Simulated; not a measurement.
# S on Ag (Silver) (100), part 4 of 4

Aim: for Ag (Silver), prepare the clean (100) slab, then compare the adsorption sites of S.

DFT PBE+D3(BJ), scalar-relativistic, plane waves, PAW.

### 6 S put at a hollow over Ag site

input.yaml reads:

```yaml
crystal:
  lattice:
    - [5.760625919, 0.0, 0.0]
    - [0.0, 5.760625919, 0.0]
    - [0.0, 0.0, 25.1100664768]
  atoms:
    - { symbol: Ag, position: [0.25, 0.25, 0.3385096574] }
    - { symbol: Ag, position: [0.25, 0.75, 0.3385096574] }
    - { symbol: Ag, position: [0.75, 0.25, 0.3385096574] }
    - { symbol: Ag, position: [0.75, 0.75, 0.3385096574] }
    - { symbol: Ag, position: [0.5, 0.5, 0.4196201087] }
    - { symbol: Ag, position: [0.5, 0.0, 0.4196201087] }
    - { symbol: Ag, position: [0.0, 0.5, 0.4196201087] }
    - { symbol: Ag, position: [0.0, 0.0, 0.4196201087] }
    - { symbol: Ag, position: [0.75, 0.75, 0.501638254] }
    - { symbol: Ag, position: [0.75, 0.25, 0.501638254] }
    - { symbol: Ag, position: [0.25, 0.75, 0.501638254] }
    - { symbol: Ag, position: [0.25, 0.25, 0.501638254] }
    - { symbol: Ag, position: [0.0, 0.0, 0.5828951922] }
    - { symbol: Ag, position: [0.0, 0.5, 0.5828951922] }
    - { symbol: Ag, position: [0.5, 0.0, 0.5828951922] }
    - { symbol: Ag, position: [0.5, 0.5, 0.5828951922] }
    - { symbol: S, position: [0.75, 0.75, 0.6410392039] }
basis:
  ecutwfc: 420
kpoints:
  mp_grid: { grid: [5, 5, 1] }
hamiltonian:
  xc: pbe
  dispersion: d3bj
scf:
  occupations: { method: gaussian, width: 0.1 }
output:
  forces: true
  eigenvalues: true
  write_density: true
  write_potential: true
  elf: true
  volumetric_format: npy
relax:
  adjacent_minimum: "off"
  f_tol: 0.03
  max_steps: 70
  constraints: [{ sites: [0, 1, 2, 3, 4, 5, 6, 7] }]
efield:
  axis: 3
  dipole_correction: true
```

Command:

```console
$ dft run input.yaml --threads 4 --pin off --max-ram 10240MiB --backend cpu --events-out ev --progress --plain --runs-dir out
```

What it wrote:

```text
Warning: RAYON_NUM_THREADS=4 ignored (pool sized by the plan → 4); use --threads N
Engine: dft, x86_64-unknown-linux-gnu
Pseudopotentials: kind: paw
Pseudopotential: Ag, paw, valence charge 19, recommended cutoff 420 eV (normal), Ag.paw
Pseudopotential: S, paw, valence charge 6, recommended cutoff 420 eV (normal), S.paw
Functional definition: PBE
  parameter kappa = 0.804
  parameter beta = 0.06672455060314922
  exchange = pbe_x(kappa = kappa, mu = beta*pi^2/3)
  correlation = pbe_c(beta = beta)
Crystal: 17 atoms, lattice volume = 833.273 Å³
Basis set: ecut = 420 eV, 16335 PW (Γ), exchange–correlation on 80×80×360 points (8 copies of the dense FFT grid, shifted against one another)
Bands: 186, of which v1, the nominal top of the filled ones, is band 155 counted from 1 (154 counted from 0)
Symmetry: 8 space group operations
Space group: P4mm (ITA 99), of the structure as read, at distance tolerance 9.4e-5 Å
k-points: 6 of 25
Non-local potential: Ag, projectors of the file, l = 0: 3, l = 1: 2, l = 2: 2, l = 3: 1
Non-local potential: S, projectors of the file, l = 0: 2, l = 1: 2, l = 2: 2
PAW form: soft (Blöchl's): semilocal exchange-correlation on the pseudo side does not see the compensation charge
PAW one-centre angular grid: Ag, 590 points (default); XC on 64 Gauss nodes
PAW one-centre angular grid: S, 110 points (default); XC on 64 Gauss nodes
Initial density: superposition of atomic densities (neutral atoms: chi_scale 0, normalization atom), corrected by the library's trained network
Initial wavefunctions: pseudopotential atomic-orbital guess
Functional: x = pbe(κ = 0.804, μ = 0.2195149727645171), c = pbe(β = 0.06672455060314922)
SCF iter   1: F=—  HF=-122355.501072 eV  |F-HF|=—  |Δ(HF+E_count)|=         —  Δρ=2.04e-3  dr2=6.02e-1  ethr=1.77e-3  p=-0.220 e·Å  D=-4.77e-2 V/Å  ΔV_dip=1.20 eV  dr2_dipole=2.65e-1  V_vac-E_F(+/−)=5.21/4.02 eV  ⟨swp⟩=7.5  Hψ=4624  notcnv=0  defer=59
efield: sawtooth ramp at fractional position 0.9398 (placed from the atoms, in the widest stretch of the axis that holds none; the zero of the levels goes with the place), width 0.1000; the density the first Hamiltonian is built on has a dipole p = -0.220 e·Å; the dipole correction subtracts the counter field D = -4.77e-2 V/Å, which shifts the + side's vacuum level by +1.20 eV against the − side's; the planar-averaged density in the ramp window peaks in size at 6.0e-6 e/Å³
preconditioner: auto → LDOS  [metal: Δε(μ)=0.070 eV  Ē_g=9.089 eV  σ=0.100 eV  W_gap=0.36  n_scr=166 (ndim 8)  ℏωp=17.4 eV  f_vac=0.609  D(μ)=4.79/eV (n_scr^D=8)  β→1.0]
SCF iter   2: F=—  HF=-122355.499361 eV  |F-HF|=—  |Δ(HF+E_count)|=   1.71e-3  Δρ=1.36e-3  dr2=2.91e-2  ethr=1.94e-4  p=-0.175 e·Å  D=-3.80e-2 V/Å  ΔV_dip=0.96 eV  dr2_dipole=3.25e-3  V_vac-E_F(+/−)=5.08/4.12 eV  ⟨swp⟩=1.2  Hψ=1285  notcnv=0  defer=106
SCF iter   3: F=—  HF=-122355.499650 eV  |F-HF|=—  |Δ(HF+E_count)|=   2.89e-4  Δρ=8.57e-4  dr2=7.37e-3  ethr=9.39e-6  p=-0.175 e·Å  D=-3.80e-2 V/Å  ΔV_dip=0.96 eV  dr2_dipole=2.58e-4  V_vac-E_F(+/−)=5.08/4.12 eV  ⟨swp⟩=2.0  Hψ=1873  notcnv=0  defer=106
SCF iter   4: F=—  HF=-122355.497818 eV  |F-HF|=—  |Δ(HF+E_count)|=   1.83e-3  Δρ=1.99e-4  dr2=4.55e-4  ethr=2.38e-6  p=-0.176 e·Å  D=-3.82e-2 V/Å  ΔV_dip=0.96 eV  dr2_dipole=7.38e-5  V_vac-E_F(+/−)=5.08/4.12 eV  ⟨swp⟩=2.0  Hψ=1873  notcnv=0  defer=106
SCF iter   5: F=—  HF=-122355.497752 eV  |F-HF|=—  |Δ(HF+E_count)|=   6.61e-5  Δρ=4.48e-5  dr2=3.96e-5  ethr=1.47e-7  p=-0.175 e·Å  D=-3.80e-2 V/Å  ΔV_dip=0.95 eV  dr2_dipole=8.42e-6  V_vac-E_F(+/−)=5.07/4.12 eV  ⟨swp⟩=3.5  Hψ=2173  notcnv=0  defer=106
SCF iter   6: F=-122355.497751 eV  HF=-122355.497755 eV  |F-HF|=4.83e-6  |Δ(HF+E_count)|=   3.54e-6  Δρ=2.52e-5  dr2=8.02e-6  ethr=7.26e-9  p=-0.174 e·Å  D=-3.79e-2 V/Å  ΔV_dip=0.95 eV  dr2_dipole=7.32e-7  V_vac-E_F(+/−)=5.07/4.12 eV  ⟨swp⟩=26.3  Hψ=12442  notcnv=0
SCF 1 converged in 6 iterations: F = -122355.497751 eV  dr2 = 8.02e-6
relax step   1: F+E_penalty+E_count = -122355.49775054 eV  Δ(F+E_penalty+E_count) = +0.000e0 eV  max|allowed force component| = 4.655e-1 eV/Å  Δτ_max = 0.0000 Å  (6 SCF iters, dr2 threshold 2.25e-5 eV, accepted)
[... 11 lines left out ...]
relax step   2: F+E_penalty+E_count = -122355.53282554 eV  Δ(F+E_penalty+E_count) = -3.508e-2 eV  max|allowed force component| = 3.251e-1 eV/Å  Δτ_max = 0.1026 Å  (5 SCF iters, dr2 threshold 1.35e-5 eV, accepted)
[... 8 lines left out ...]
relax step   3: F+E_penalty+E_count = -122355.55432824 eV  Δ(F+E_penalty+E_count) = -2.150e-2 eV  max|allowed force component| = 4.308e-2 eV/Å  Δτ_max = 0.0478 Å  (5 SCF iters, dr2 threshold 6.61e-6 eV, accepted)
[... 8 lines left out ...]
relax step   4: F+E_penalty+E_count = -122355.55458534 eV  Δ(F+E_penalty+E_count) = -2.571e-4 eV  max|allowed force component| = 5.235e-3 eV/Å  Δτ_max = 0.0065 Å  (5 SCF iters, accepted)
WARN: The output density's exchange-correlation potential varies sharply where the density is thin. Do not read a vacuum level from v_tot or v_xc, or from such a field of the output density. On a cell that repeats whose density bears no net charge and no dipole along the vacuum's axis use v_es (v_loc + v_h of the components); under efield.dipole_correction with no amplitude use v_es + v_field, which holds any external_charges[].barrier, or the levels of the report's work_function block, which leave it out; under a non-zero efield.amplitude the vacuum is tilted and has no level; on a cell that repeats and bears such a dipole with no correction it is tilted too, and efield.dipole_correction with no amplitude gives each side of its ramp a level where efield: is served; in a cell that repeats whose density bears a net charge (total_charge, or a fill off its count) it is curved and has none; of a slab under crystal.periodic whose density bears no net charge use v_es, which has a level on each side, short of where the two are joined; of another it falls or rises all the way out and has none; of a slab beside external_charges read slab_vacuum_level instead, which it has where they leave it neutral. The grid or the basis barely resolves most such structure, and the values can differ between equally converged runs; as a rule a tighter scf.convergence.dr2_threshold does not remove it. Where the density itself ripples (under the LDA too) a higher basis.ecutwfc lessens it. The files hold the spikes' plane waves up to the density's cutoff. Files: v_tot_of_output_density and the like, and their columns of v_z.tsv (output.write_potential); v_xc_of_output_density and the like, and their columns of v_comp_z.tsv (output.write_potential_components). Measured: with its Gaussian average of σ = 0.25 Å subtracted twice, the exchange-correlation potential is over 0.1 eV at 13 of the grid points where the equally averaged density (valence and model cores) is under 1e-3 e/Å³, and 0.113 eV at the most among them, at an averaged density of 6.6e-4 e/Å³. The input density's (outcome.potential() and, of a run that writes arrays, v_tot and v_xc) is over 0.1 eV, so measured, at 152 points of its own thin density, 0.181 eV at the most. See output.write_potential in the manual, Limitations
SCF converged after 5 iterations
Free energy (F): -122355.554585 eV
Harris-Foulkes:  -122355.554585 eV  (|F-HF|=1.03e-7)
Internal energy: -122355.529379 eV  (E = F + TS)
E sigma→0 (E₀):  -122355.541982 eV
Entropy (-TS):   -0.025206 eV (-1.483 meV/atom)
Fermi energy:    2.908929 eV
Dipole field:    D = -0.037172 V/Å  (p = -0.171177 e·Å, saw-weighted, corrected)
Work function:   Φ+ = 5.0428 eV   Φ− = 4.1094 eV
Levels:          The Fermi level and band energies are counted from a zero that moves with the ramp; work functions are not
--- Per-component energies (eV) ---
  E_band       = -8149.824597
  E_kinetic    = 8544.567049
  E_local      = -531427.602505  (includes V_loc(G=0)·N_el)
  E_nonlocal   = 1311.935751
  E_hartree    = 261932.116485
  E_xc         = -3050.899245
  E_vxc        = -3839.853466  (∫ρ·V_xc dr)
  E_paw        = -63036.287520  (= ΣΔE_a)
  E_vpaw       = -6595.644460  (= ΣTr[D̂ρ^β])
  E_aug_tail   = 0.005152  (compensation charges beyond the density's cutoff)
  E_efield     = 0.003182  (sawtooth field / dipole correction)
  E_vefield    = -7.417387  (∫n·V_field dr)
  E_ewald      = 203377.889679
  E_disp       = -7.257406  (pairwise vdW)
  E_smearing   = -0.025206  (= −TS)
  E_closure    = -0.000000  (closes the sum)
  Σ components = -122355.554585   (vs F -122355.554585, Δ=0.00e0)
--- Forces (eV/Å), atoms counted from 1 ---
  atom   1  Ag     0.00000000     0.00000000     0.06753137
  atom   2  Ag    -0.00000000     0.00000000    -0.02679042
  atom   3  Ag    -0.00000000     0.00000000    -0.02679042
  atom   4  Ag    -0.00000000     0.00000000     0.01509064
  atom   5  Ag    -0.06741195    -0.06741195    -0.00483565
  atom   6  Ag    -0.06741195     0.06741195    -0.00483565
  atom   7  Ag     0.06741195    -0.06741195    -0.00483565
  atom   8  Ag     0.06741195     0.06741195    -0.00483565
  atom   9  Ag    -0.00000000     0.00000000     0.00292852
  atom  10  Ag     0.00000000     0.00000000     0.00024973
  atom  11  Ag     0.00000000     0.00000000     0.00024973
  atom  12  Ag    -0.00000000     0.00000000    -0.00062209
  atom  13  Ag     0.00246163     0.00246163    -0.00444022
  atom  14  Ag     0.00246163    -0.00246163    -0.00444022
  atom  15  Ag    -0.00246163     0.00246163    -0.00444022
  atom  16  Ag    -0.00246163    -0.00246163    -0.00444022
  atom  17  S      0.00000000     0.00000000     0.00523539
  max |Σ_I F_I| component: 2.10e-5 eV/Å
--- Band table (eV; the first three rows and the last of 6) ---
  k-point 0: bands = ["-89.2093", "-89.1442", "-89.1375", "-89.1375", "-89.1315", "-89.1174", "-89.0468", "-89.0464", "-88.9794", "-88.9733", "-88.9733", "-88.9671", "-88.8849", "-88.8804", "-88.8530", "-88.8518", "-52.7119", "-52.6974", "-52.6974", "-52.6810", "-52.6748", "-52.6701", "-52.6701", "-52.6366", "-52.6360", "-52.6360", "-52.6103", "-52.5990", "-52.5990", "-52.5869", "-52.5804", "-52.5804", "-52.5730", "-52.5674", "-52.5531", "-52.5335", "-52.5194", "-52.5194", "-52.5163", "-52.5103", "-52.5103", "-52.4993", "-52.4993", "-52.4957", "-52.4379", "-52.4370", "-52.4370", "-52.4299", "-52.4240", "-52.4190", "-52.4190", "-52.4115", "-52.4077", "-52.4077", "-52.4004", "-52.4004", "-52.3554", "-52.3526", "-52.3249", "-52.3248", "-52.3177", "-52.3177", "-52.3106", "-52.3106", "-9.8563", "-4.4318", "-3.4527", "-3.3866", "-3.3774", "-3.3774", "-3.3267", "-3.3136", "-3.3071", "-3.2874", "-3.2324", "-3.2324", "-3.1501", "-2.9601", "-2.8980", "-2.8601", "-2.8601", "-2.8169", "-2.7022", "-2.5959", "-2.5414", "-2.4706", "-2.4706", "-2.4240", "-2.0896", "-2.0779", "-2.0664", "-2.0664", "-2.0598", "-2.0598", "-2.0577", "-1.9282", "-1.9241", "-1.8702", "-1.8702", "-1.7935", "-1.7599", "-1.7599", "-1.7414", "-1.6588", "-1.6588", "-1.3409", "-1.3409", "-1.3025", "-1.2698", "-1.2669", "-1.2669", "-1.2387", "-1.2328", "-1.1858", "-1.1858", "-1.1300", "-1.0509", "-0.8173", "-0.7355", "-0.7355", "-0.7132", "-0.6820", "-0.6653", "-0.5937", "-0.5884", "-0.5884", "-0.5270", "-0.4643", "-0.4643", "-0.3789", "-0.3646", "-0.3646", "-0.3338", "-0.3324", "-0.2966", "-0.2871", "-0.2600", "-0.2215", "-0.2213", "-0.2213", "-0.1430", "-0.0763", "-0.0763", "0.0899", "0.1297", "0.2194", "0.2772", "0.3212", "1.0988", "1.3386", "1.3386", "2.4008", "2.4061", "2.4061", "2.4328", "2.8062", "2.9118", "2.9752", "2.9752", "4.2581", "5.3033", "5.3033", "5.5327", "5.7444", "6.1141", "6.7664", "6.7664", "6.9545", "7.6484", "7.6484", "7.7214", "8.1505", "8.2269", "8.8909", "8.9109", "8.9109", "9.1104", "9.2414", "9.7258", "9.7646", "9.7646", "9.7712", "9.9850", "10.2755", "10.3249", "10.7118"]
[... 3 lines left out ...]
--- Relaxed structure (4 steps of the walk, 4 accepted, 0 SCFs on fresh bases) ---
  F+E_penalty+E_count = -122355.55458534 eV   max|allowed force component| = 5.235e-3 eV/Å
  atoms:
    - { symbol: Ag, position: [0.25, 0.25, 0.3385096574] }
    - { symbol: Ag, position: [0.25, 0.7500000000000001, 0.3385096574] }
    - { symbol: Ag, position: [0.7500000000000001, 0.25, 0.3385096574] }
    - { symbol: Ag, position: [0.7500000000000001, 0.7500000000000001, 0.3385096574] }
    - { symbol: Ag, position: [0.5, 0.5, 0.41962010869999994] }
    - { symbol: Ag, position: [0.5, 0.0, 0.41962010869999994] }
    - { symbol: Ag, position: [0.0, 0.5, 0.41962010869999994] }
    - { symbol: Ag, position: [0.0, 0.0, 0.41962010869999994] }
    - { symbol: Ag, position: [0.7500000000000001, 0.7500000000000001, 0.49955237469488173] }
    - { symbol: Ag, position: [0.7500000000000001, 0.25, 0.5004541736819276] }
    - { symbol: Ag, position: [0.25, 0.7500000000000001, 0.5004541736819276] }
    - { symbol: Ag, position: [0.25, 0.25, 0.5033841458394337] }
    - { symbol: Ag, position: [0.004837724749231421, 0.0048377247492314215, 0.5835453131368308] }
    - { symbol: Ag, position: [0.0048377247492314215, 0.49516227525076856, 0.5835453131368308] }
    - { symbol: Ag, position: [0.49516227525076856, 0.0048377247492314215, 0.5835453131368308] }
    - { symbol: Ag, position: [0.49516227525076856, 0.49516227525076856, 0.5835453131368308] }
    - { symbol: S, position: [0.7500000000000001, 0.7500000000000001, 0.6393803548052848] }
```

It took 2.6 min on 4 threads of Intel Xeon at 2.70GHz, shared host; peak memory 3.1 GiB.

Relaxation path:

```csv
step,E - E(step 1) (eV/cell),largest force component (eV/Å)
1,0.0000,0.4655
2,-0.0351,0.3251
3,-0.0566,0.0431
4,-0.0568,0.0052
```

Step 1 is the start.

Read from this run: work function 5.04 eV (top face), 4.11 eV (bottom face); dipole along +c -0.171 e·Å per cell.

Plane-averaged electrostatic potential energy of an electron across the slab, counted from the Fermi level:

(z (Å), V (eV)): (2.51, 4.11), (2.79, 4.11), (3.35, 4.11), (3.63, 4.11), (4.19, 4.11), (4.46, 4.11), (5.02, 4.10), (5.30, 4.10), (5.58, 4.09), (6.14, 4.02), (6.42, 3.92), (6.98, 3.35), (7.25, 2.54), (7.81, -3.36), (8.09, -7.63), (8.37, -10.18), (8.93, -7.50), (9.21, -3.65), (9.77, -2.94), (10.04, -6.82), (10.60, -10.56), (10.88, -8.63), (11.16, -4.90), (11.72, -1.87), (12.00, -5.45), (12.56, -10.53), (12.83, -9.45), (13.39, -2.30), (13.67, -0.91), (13.95, -3.69), (14.51, -10.25), (14.79, -10.36), (15.35, -4.44), (15.62, -1.53), (16.18, 0.75), (16.46, 1.75), (16.74, 3.22), (17.30, 4.71), (17.58, 4.90), (18.14, 5.02), (18.41, 5.03), (18.97, 5.04), (19.25, 5.04), (19.53, 5.04), (20.09, 5.04), (20.37, 5.04), (20.93, 5.04), (21.20, 5.04), (21.76, 5.04), (22.04, 5.04)

Density in a lattice plane of the grid's cell (edges 5.76 and 25.11 Å, at 0.750 of the third edge), which holds Ag and S.

Values in e/Å³, 12 rows by 6 columns:
```
0.00 0.00 0.00 0.00 0.00 0.00
0.00 0.00 0.00 0.00 0.00 0.00
0.00 0.00 0.00 0.00 0.00 0.00
0.06 0.01 0.01 0.06 0.76 0.76
0.20 0.10 0.10 0.20 0.18 0.18
0.22 9.14 9.14 0.23 9.15 9.16
0.22 0.12 0.12 0.22 0.12 0.12
0.21 8.60 8.60 0.22 8.60 8.60
0.00 0.01 0.01 0.00 0.01 0.01
0.00 0.00 0.00 0.00 0.00 0.00
0.00 0.00 0.00 0.00 0.00 0.00
0.00 0.00 0.00 0.00 0.00 0.00
```
Columns run along the first of these edges and rows up along the second, over one cell in 6 and 12 even steps from the bottom left corner. Atoms in the plane (fractional): Ag at (0.25, 0.34), Ag at (0.75, 0.34), Ag at (0.75, 0.50), Ag at (0.25, 0.50), S at (0.75, 0.64).

ELF in the same plane.

Ten even steps from '0' (0.00) to '9' (0.75):
```
000000
000000
000000
000000
000000
200288
600699
211288
222211
288288
222222
222222
277277
233233
000000
000000
000000
000000
000000
000000
```
Columns run along the first of these edges and rows up along the second, over one cell in 6 and 20 even steps from the bottom left corner. Atoms in the plane (fractional): Ag at (0.25, 0.34), Ag at (0.75, 0.34), Ag at (0.75, 0.50), Ag at (0.25, 0.50), S at (0.75, 0.64).

Both are smooth fields of the valence electrons: close to the nuclei they are not physical.

Maxima of ELF outside the ion cores: 0.93 beside S, off the lines to its neighbours, 0.9 Å from S.

### 7 S: energies by site

The adsorption energy counts from the clean slab and the free S (-899.001 eV, from a separate run in a box, with its spin free); negative means bound. Places are fractions of a and b; there is one adsorbate per 33.2 Å². Heights count from the highest slab atom, and bonded means within 1.25 times the sum of covalent radii.

```csv
start,ends at,E_ads (eV),height (Å),shortest contact (Å),"Δφ, top (eV)",Δ dipole (e·Å)
"top (Ag) at (0.00, 0.00)","(0.00, 0.00), 1 bonded",-2.70,1.90,S–Ag 2.26,+1.70,-0.304
"bridge (Ag-Ag) at (0.00, 0.25)","(0.00, 0.25), 2 bonded",-3.51,1.76,S–Ag 2.35,+1.47,-0.264
"hollow over Ag at (0.75, 0.75)","(0.75, 0.75), 4 bonded",-4.36,1.40,S–Ag 2.50,+0.87,-0.172
```

### 8 Outcome

The summary covers parts 1 to 4.

| quantity | value |
| --- | --- |
| clean slab: work function | 4.17 eV |
| S: lowest end | E_ads -4.36 eV, from the hollow over Ag start, 4 bonded, 1.40 Å high |

S binds with 4.36 eV at best, a strong chemical bond when counted from the free atom, not from the element's molecule or solid; the ends span 1.66 eV. It raises the work function by 0.87 eV, as a dipole layer with its negative end outwards does. The slab runs have no spin polarisation, while the free adsorbate has its spin; a moment that survived on the surface would lower E_ads. A start on a symmetric site keeps its symmetry, so an end may be a saddle point and not a minimum.
